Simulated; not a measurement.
# NaLiICl: a line through an energy map, part 2 of 2

How does the energy of NaLiICl (P4/mmm, No. 123; 4 atoms in the cell) vary with amplitude of mode 1 (195i cm⁻¹), at equal normal strain along x, y and z = 2.50 %?

DFT PBEsol, scalar-relativistic, plane waves, PAW. Earlier steps stand in the parts before.

## (6) Grid point (−0.14 Å, 2.50 %)

The input, input.yaml:

```yaml
crystal:
  lattice:
    - [4.1312189952, 0.0, 0.0]
    - [0.0, 4.1312189952, 0.0]
    - [0.0, 0.0, 6.2269773523]
  atoms:
    - { symbol: Na, position: [0.5, 0.5, 0.4996287183] }
    - { symbol: Li, position: [0.0, 0.0, -0.0230448887] }
    - { symbol: I, position: [0.5, 0.5, 0.000137893] }
    - { symbol: Cl, position: [0.0, 0.0, 0.5042586169] }
basis:
  ecutwfc: 520.0
kpoints:
  mp_grid: { grid: [6, 6, 4] }
hamiltonian:
  xc: pbesol
scf:
  occupations: { method: gaussian, width: 0.05 }
output:
  forces: true
  stress: true
  eigenvalues: true
```

Command:

```sh
dft run input.yaml --threads 1 --pin off --max-ram 2048MiB --backend cpu --events-out ev --progress --plain --runs-dir out
```

The program printed:

```text
Warning: RAYON_NUM_THREADS=1 ignored (pool sized by the plan → 1); use --threads N
Engine: dft, x86_64-unknown-linux-gnu
Pseudopotentials: kind: paw
Pseudopotential: Na, paw, valence charge 9, recommended cutoff 420 eV (normal), Na.paw
Pseudopotential: Li, paw, valence charge 3, recommended cutoff 420 eV (normal), Li.paw
Pseudopotential: I, paw, valence charge 17, recommended cutoff 420 eV (normal), I.paw
Pseudopotential: Cl, paw, valence charge 7, recommended cutoff 420 eV (normal), Cl.paw
Functional definition: PBEsol
  exchange = pbesol_x
  correlation = pbesol_c
Crystal: 4 atoms, lattice volume = 106.276 Å³
Basis set: ecut = 520 eV, 2855 PW (Γ), exchange–correlation on 64×64×96 points (8 copies of the dense FFT grid, shifted against one another)
Bands: 22, of which v1, the nominal top of the filled ones, is band 18 counted from 1 (17 counted from 0)
Symmetry: 8 space group operations
Space group: P4mm (ITA 99), of the structure as read, at distance tolerance 4.7e-5 Å
k-points: 30 of 144 (time reversal used)
Non-local potential: Na, projectors of the file, l = 0: 3, l = 1: 2, l = 2: 1
Non-local potential: Li, projectors of the file, l = 0: 3, l = 1: 2, l = 2: 1
Non-local potential: I, projectors of the file, l = 0: 2, l = 1: 2, l = 2: 2, l = 3: 2
Non-local potential: Cl, projectors of the file, l = 0: 2, l = 1: 2, l = 2: 2
PAW form: soft (Blöchl's): semilocal exchange-correlation on the pseudo side does not see the compensation charge
PAW frozen core: Na, regenerated for the run's functional, and the local potential with it (the file was generated under x = pbe(κ = 0.804, μ = 0.2195149727645171), c = pbe(β = 0.06672455060314922))
PAW frozen core: I, regenerated for the run's functional, and the local potential with it (the file was generated under x = pbe(κ = 0.804, μ = 0.2195149727645171), c = pbe(β = 0.06672455060314922))
PAW frozen core: Cl, regenerated for the run's functional, and the local potential with it (the file was generated under x = pbe(κ = 0.804, μ = 0.2195149727645171), c = pbe(β = 0.06672455060314922))
PAW one-centre angular grid: Na, 110 points (default); XC on 64 Gauss nodes
PAW one-centre angular grid: Li, 110 points (default); XC on 64 Gauss nodes
PAW one-centre angular grid: I, 590 points (default); XC on 64 Gauss nodes
PAW one-centre angular grid: Cl, 110 points (default); XC on 64 Gauss nodes
Initial density: superposition of atomic densities (neutral atoms: chi_scale 0, normalization atom), corrected by the library's trained network
Initial wavefunctions: pseudopotential atomic-orbital guess
Functional: x = pbesol(κ = 0.804, μ = 0.12345679012345678), c = pbesol(β = 0.046)
SCF iter   1: F=—  HF=-10177.795613 eV  |F-HF|=—  |Δ(HF+E_count)|=         —  Δρ=2.92e-3  dr2=1.08e-2  ethr=1.77e-3  ⟨swp⟩=7.4  Hψ=3396  notcnv=0
preconditioner: auto → Resta (q_TF=auto, 2.278 Å⁻¹)  ε∞=2.9  [insulator: Δε(μ)=4.000 eV  Ē_g=10.408 eV  σ=0.050 eV  W_gap=1.00  n_scr=20 (ndim 8)  ℏωp=14.4 eV  f_vac=0.025  D(μ)=0.00/eV (n_scr^D=0)  ε∞_Penn≈2.9]
SCF iter   2: F=—  HF=-10177.791455 eV  |F-HF|=—  |Δ(HF+E_count)|=   4.16e-3  Δρ=1.26e-3  dr2=2.14e-3  ethr=3.01e-5  ⟨swp⟩=2.1  Hψ=1304  notcnv=0
SCF iter   3: F=—  HF=-10177.791126 eV  |F-HF|=—  |Δ(HF+E_count)|=   3.28e-4  Δρ=3.15e-4  dr2=9.01e-5  ethr=5.96e-6  ⟨swp⟩=2.1  Hψ=1170  notcnv=0
SCF iter   4: F=—  HF=-10177.791172 eV  |F-HF|=—  |Δ(HF+E_count)|=   4.53e-5  Δρ=1.07e-4  dr2=1.77e-5  ethr=2.50e-7  ⟨swp⟩=2.0  Hψ=1136  notcnv=0
SCF iter   5: F=—  HF=-10177.791180 eV  |F-HF|=—  |Δ(HF+E_count)|=   8.64e-6  Δρ=2.20e-5  dr2=6.57e-7  ethr=4.91e-8  ⟨swp⟩=2.0  Hψ=870  notcnv=0
SCF iter   6: F=-10177.791181 eV  HF=-10177.791181 eV  |F-HF|=4.17e-9  |Δ(HF+E_count)|=   9.73e-7  Δρ=5.02e-6  dr2=3.60e-8  ethr=2.78e-10  ⟨swp⟩=7.7  Hψ=3132  notcnv=0
SCF 1 converged in 6 iterations: F = -10177.791181 eV  dr2 = 3.60e-8
SCF converged after 6 iterations
Free energy (F): -10177.791181 eV
Harris-Foulkes:  -10177.791181 eV  (|F-HF|=4.17e-9)
Internal energy: -10177.791181 eV  (E = F + TS)
E sigma→0 (E₀):  -10177.791181 eV
Fermi energy:    4.326167 eV
--- Per-component energies (eV) ---
  E_band       = -730.604116
  E_kinetic    = 491.838720
  E_local      = -3829.374639  (includes V_loc(G=0)·N_el)
  E_nonlocal   = 23.326885
  E_hartree    = 1681.721250
  E_xc         = -281.974394
  E_vxc        = -313.002454  (∫ρ·V_xc dr)
  E_paw        = -5652.398318  (= ΣΔE_a)
  E_vpaw       = -466.828126  (= ΣTr[D̂ρ^β])
  E_aug_tail   = -0.000136  (compensation charges beyond the density's cutoff)
  E_ewald      = -2611.475818
  E_core_change = 0.545268  (= ΣΔE_core)
  E_smearing   = -0.000000  (= −TS)
  E_closure    = 0.000000  (closes the sum)
  Σ components = -10177.791181   (vs F -10177.791181, Δ=0.00e0)
--- Forces (eV/Å), atoms counted from 1 ---
  atom   1  Na     0.00000000     0.00000000    -0.00580281
  atom   2  Li     0.00000000     0.00000000    -0.12787974
  atom   3  I     -0.00000000     0.00000000    -0.00240810
  atom   4  Cl     0.00000000     0.00000000     0.13611238
  max |Σ_I F_I| component: 2.17e-5 eV/Å
--- Stress (GPa, compression-positive) ---
       -1.537339       0.000000       0.000000
        0.000000      -1.537339       0.000000
        0.000000       0.000000      -1.187400
  P = ⅓ Tr σ = -1.4207 GPa (-14.207 kbar)
--- Band table (eV; the first three rows and the last of 30) ---
  k-point 0: bands = ["-47.3283", "-42.2013", "-40.9162", "-40.9118", "-40.8982", "-40.8974", "-40.8974", "-19.4366", "-19.3949", "-19.3949", "-10.6157", "-8.9111", "-0.0234", "1.2511", "1.2511", "2.0355", "2.0706", "2.0706", "6.3208", "7.6695", "8.5775", "11.2736"]
  k-point 1: bands = ["-47.3282", "-42.2013", "-40.9162", "-40.9118", "-40.8982", "-40.8974", "-40.8974", "-19.4368", "-19.3949", "-19.3949", "-10.6085", "-8.9205", "0.1891", "1.3105", "1.3105", "1.5873", "1.9898", "1.9898", "6.9848", "7.9316", "8.7322", "10.5649"]
  k-point 2: bands = ["-47.3282", "-42.2013", "-40.9162", "-40.9118", "-40.8982", "-40.8974", "-40.8974", "-19.4370", "-19.3949", "-19.3949", "-10.6012", "-8.9300", "0.6988", "0.8822", "1.3875", "1.3875", "1.8917", "1.8917", "7.7985", "8.4072", "8.9567", "9.9339"]
  k-point 29: bands = ["-47.3280", "-42.2012", "-40.9160", "-40.9104", "-40.8979", "-40.8975", "-40.8975", "-19.4357", "-19.4013", "-19.4013", "-10.4481", "-8.4448", "0.1475", "0.1475", "0.6172", "0.6172", "1.0944", "1.4224", "7.7497", "9.5739", "9.6064", "9.6064"]
```

It took 9.5 s on 1 thread of Intel Xeon Platinum 8375C at 2.90GHz (Ice Lake), shared host; peak memory 0.44 GiB.

On the map this point reads 25 meV.

## (7) The run at (0.00 Å, 2.50 %)

The input, input.yaml:

```yaml
crystal:
  lattice:
    - [4.1312189952, 0.0, 0.0]
    - [0.0, 4.1312189952, 0.0]
    - [0.0, 0.0, 6.2269773523]
  atoms:
    - { symbol: Na, position: [0.5, 0.5, 0.5] }
    - { symbol: Li, position: [0.0, 0.0, 0.0] }
    - { symbol: I, position: [0.5, 0.5, 0.0] }
    - { symbol: Cl, position: [0.0, 0.0, 0.5] }
basis:
  ecutwfc: 520.0
kpoints:
  mp_grid: { grid: [6, 6, 4] }
hamiltonian:
  xc: pbesol
scf:
  occupations: { method: gaussian, width: 0.05 }
output:
  forces: true
  stress: true
  eigenvalues: true
```

Command:

```sh
dft run input.yaml --threads 1 --pin off --max-ram 2048MiB --backend cpu --events-out ev --progress --plain --runs-dir out
```

The program printed:

```text
Warning: RAYON_NUM_THREADS=1 ignored (pool sized by the plan → 1); use --threads N
[... 9 set-up lines as earlier in the session ...]
Crystal: 4 atoms, lattice volume = 106.276 Å³
Basis set: ecut = 520 eV, 2855 PW (Γ), exchange–correlation on 64×64×96 points (8 copies of the dense FFT grid, shifted against one another)
Bands: 22, of which v1, the nominal top of the filled ones, is band 18 counted from 1 (17 counted from 0)
Symmetry: 16 space group operations
Space group: P4/mmm (ITA 123), of the structure as read, at distance tolerance 4.7e-5 Å
k-points: 30 of 144
[... 15 set-up lines as earlier in the session ...]
SCF iter   1: F=—  HF=-10177.784525 eV  |F-HF|=—  |Δ(HF+E_count)|=         —  Δρ=2.93e-3  dr2=1.11e-2  ethr=1.77e-3  ⟨swp⟩=7.4  Hψ=3396  notcnv=0
preconditioner: auto → Resta (q_TF=auto, 2.278 Å⁻¹)  ε∞=2.9  [insulator: Δε(μ)=4.015 eV  Ē_g=10.395 eV  σ=0.050 eV  W_gap=1.00  n_scr=20 (ndim 8)  ℏωp=14.4 eV  f_vac=0.024  D(μ)=0.00/eV (n_scr^D=0)  ε∞_Penn≈2.9]
SCF iter   2: F=—  HF=-10177.780255 eV  |F-HF|=—  |Δ(HF+E_count)|=   4.27e-3  Δρ=1.26e-3  dr2=2.18e-3  ethr=3.08e-5  ⟨swp⟩=2.1  Hψ=1287  notcnv=0
SCF iter   3: F=—  HF=-10177.779913 eV  |F-HF|=—  |Δ(HF+E_count)|=   3.42e-4  Δρ=3.18e-4  dr2=9.36e-5  ethr=6.05e-6  ⟨swp⟩=2.1  Hψ=1170  notcnv=0
SCF iter   4: F=—  HF=-10177.779974 eV  |F-HF|=—  |Δ(HF+E_count)|=   6.11e-5  Δρ=1.10e-4  dr2=1.85e-5  ethr=2.60e-7  ⟨swp⟩=2.0  Hψ=1136  notcnv=0
SCF iter   5: F=—  HF=-10177.779983 eV  |F-HF|=—  |Δ(HF+E_count)|=   8.75e-6  Δρ=2.22e-5  dr2=6.94e-7  ethr=5.13e-8  ⟨swp⟩=2.0  Hψ=870  notcnv=0
SCF iter   6: F=-10177.779984 eV  HF=-10177.779984 eV  |F-HF|=1.56e-9  |Δ(HF+E_count)|=   9.13e-7  Δρ=4.95e-6  dr2=3.59e-8  ethr=2.78e-10  ⟨swp⟩=7.9  Hψ=3175  notcnv=0
SCF 1 converged in 6 iterations: F = -10177.779984 eV  dr2 = 3.59e-8
SCF converged after 6 iterations
Free energy (F): -10177.779984 eV
Harris-Foulkes:  -10177.779984 eV  (|F-HF|=1.56e-9)
Internal energy: -10177.779984 eV  (E = F + TS)
E sigma→0 (E₀):  -10177.779984 eV
Fermi energy:    4.319133 eV
--- Per-component energies (eV) ---
  E_band       = -730.605765
  E_kinetic    = 491.817814
  E_local      = -3828.966717  (includes V_loc(G=0)·N_el)
  E_nonlocal   = 23.327952
  E_hartree    = 1681.522719
  E_xc         = -281.965448
  E_vxc        = -312.990768  (∫ρ·V_xc dr)
  E_paw        = -5652.400321  (= ΣΔE_a)
  E_vpaw       = -466.832819  (= ΣTr[D̂ρ^β])
  E_aug_tail   = -0.000135  (compensation charges beyond the density's cutoff)
  E_ewald      = -2611.661115
  E_core_change = 0.545268  (= ΣΔE_core)
  E_smearing   = -0.000000  (= −TS)
  E_closure    = -0.000000  (closes the sum)
  Σ components = -10177.779984   (vs F -10177.779984, Δ=0.00e0)
--- Forces (eV/Å), atoms counted from 1 ---
  atom   1  Na     0.00000000    -0.00000000     0.00000000
  atom   2  Li    -0.00000000     0.00000000     0.00000000
  atom   3  I      0.00000000     0.00000000     0.00000000
  atom   4  Cl     0.00000000     0.00000000     0.00000000
  max |Σ_I F_I| component: 6.11e-30 eV/Å
--- Stress (GPa, compression-positive) ---
       -1.536455       0.000000       0.000000
        0.000000      -1.536455       0.000000
        0.000000       0.000000      -1.203151
  P = ⅓ Tr σ = -1.4254 GPa (-14.254 kbar)
--- Band table (eV; the first three rows and the last of 30) ---
  k-point 0: bands = ["-47.3189", "-42.2268", "-40.9264", "-40.9219", "-40.9074", "-40.9068", "-40.9068", "-19.4277", "-19.3853", "-19.3853", "-10.5966", "-8.9213", "-0.0160", "1.2637", "1.2637", "2.0463", "2.0604", "2.0604", "6.3200", "7.6769", "8.5710", "11.2186"]
  k-point 1: bands = ["-47.3189", "-42.2268", "-40.9264", "-40.9219", "-40.9074", "-40.9068", "-40.9068", "-19.4279", "-19.3852", "-19.3852", "-10.5891", "-8.9310", "0.1964", "1.3253", "1.3253", "1.5974", "1.9776", "1.9776", "6.9856", "7.9454", "8.7243", "10.5080"]
  k-point 2: bands = ["-47.3189", "-42.2268", "-40.9264", "-40.9219", "-40.9075", "-40.9068", "-40.9068", "-19.4282", "-19.3852", "-19.3852", "-10.5816", "-8.9408", "0.7022", "0.8958", "1.4069", "1.4069", "1.8750", "1.8750", "7.8166", "8.4144", "8.9455", "9.8804"]
  k-point 29: bands = ["-47.3186", "-42.2268", "-40.9262", "-40.9205", "-40.9071", "-40.9070", "-40.9070", "-19.4268", "-19.3917", "-19.3917", "-10.4284", "-8.4554", "0.1344", "0.1344", "0.6313", "0.6313", "1.1178", "1.4186", "7.7816", "9.4803", "9.6213", "9.6213"]
```

Wall time 6 s (1 thread of Intel Xeon Platinum 8375C at 2.90GHz (Ice Lake), shared host); peak memory 0.46 GiB.

That is 36 meV from the zero.

## (8) What came out

The summary covers parts 1 to 2.

| amplitude of mode 1 (195i cm⁻¹), largest displacement in the unstrained cell (Å) | step | energy (meV) | slope (meV per Å) | pressure (GPa) | band gap on the k-mesh (eV) | largest force on an atom (eV/Å) |
| --- | --- | --- | --- | --- | --- | --- |
| −0.70 | 3 | −86 | −240 | −0.74 | 3.66 | 0.22 |
| −0.56 | 4 | −85 | 181 | −1.14 | 3.79 | 0.23 |
| −0.42 | – | −48 | 309 | −1.32 | 3.88 | 0.30 |
| −0.28 | 5 | −6 | 276 | −1.40 | 3.95 | 0.25 |
| −0.14 | 6 | 25 | 157 | −1.42 | 3.99 | 0.14 |
| 0.00 | 7 | 36 | 0 | −1.43 | 4.00 | 0.00 |
| 0.14 | – | 25 | −157 | −1.42 | 3.99 | 0.14 |
| 0.28 | – | −6 | −276 | −1.40 | 3.95 | 0.25 |
| 0.42 | – | −48 | −309 | −1.32 | 3.88 | 0.30 |
| 0.56 | – | −85 | −181 | −1.14 | 3.79 | 0.23 |
| 0.70 | – | −86 | 240 | −0.74 | 3.66 | 0.22 |

Energies count from the relaxed high-symmetry cell. Rows without a step come from runs not printed here or follow by symmetry. Slopes come from the forces (and the stress, where the cell changes), not from differences of energies.

The lowest point computed is at the end of the line, −0.70 Å, but the slope there points inward, so the minimum lies between it and the next point. The highest point computed, at 0.00 Å, lies 122 meV above the lowest. This is one cut through a surface in two coordinates; the map's lowest point lies off it. The reference is no minimum along the unstable mode, and wells on the map were not tested along the other modes. These runs have no spin-orbit coupling; with I it would split and shift bands.

The gaps are Kohn-Sham values of a semilocal functional, not quasiparticle or optical gaps. Such gaps usually fall short of the measured ones; spin-orbit coupling, left out here, narrows gaps with I, so the two errors partly cancel.
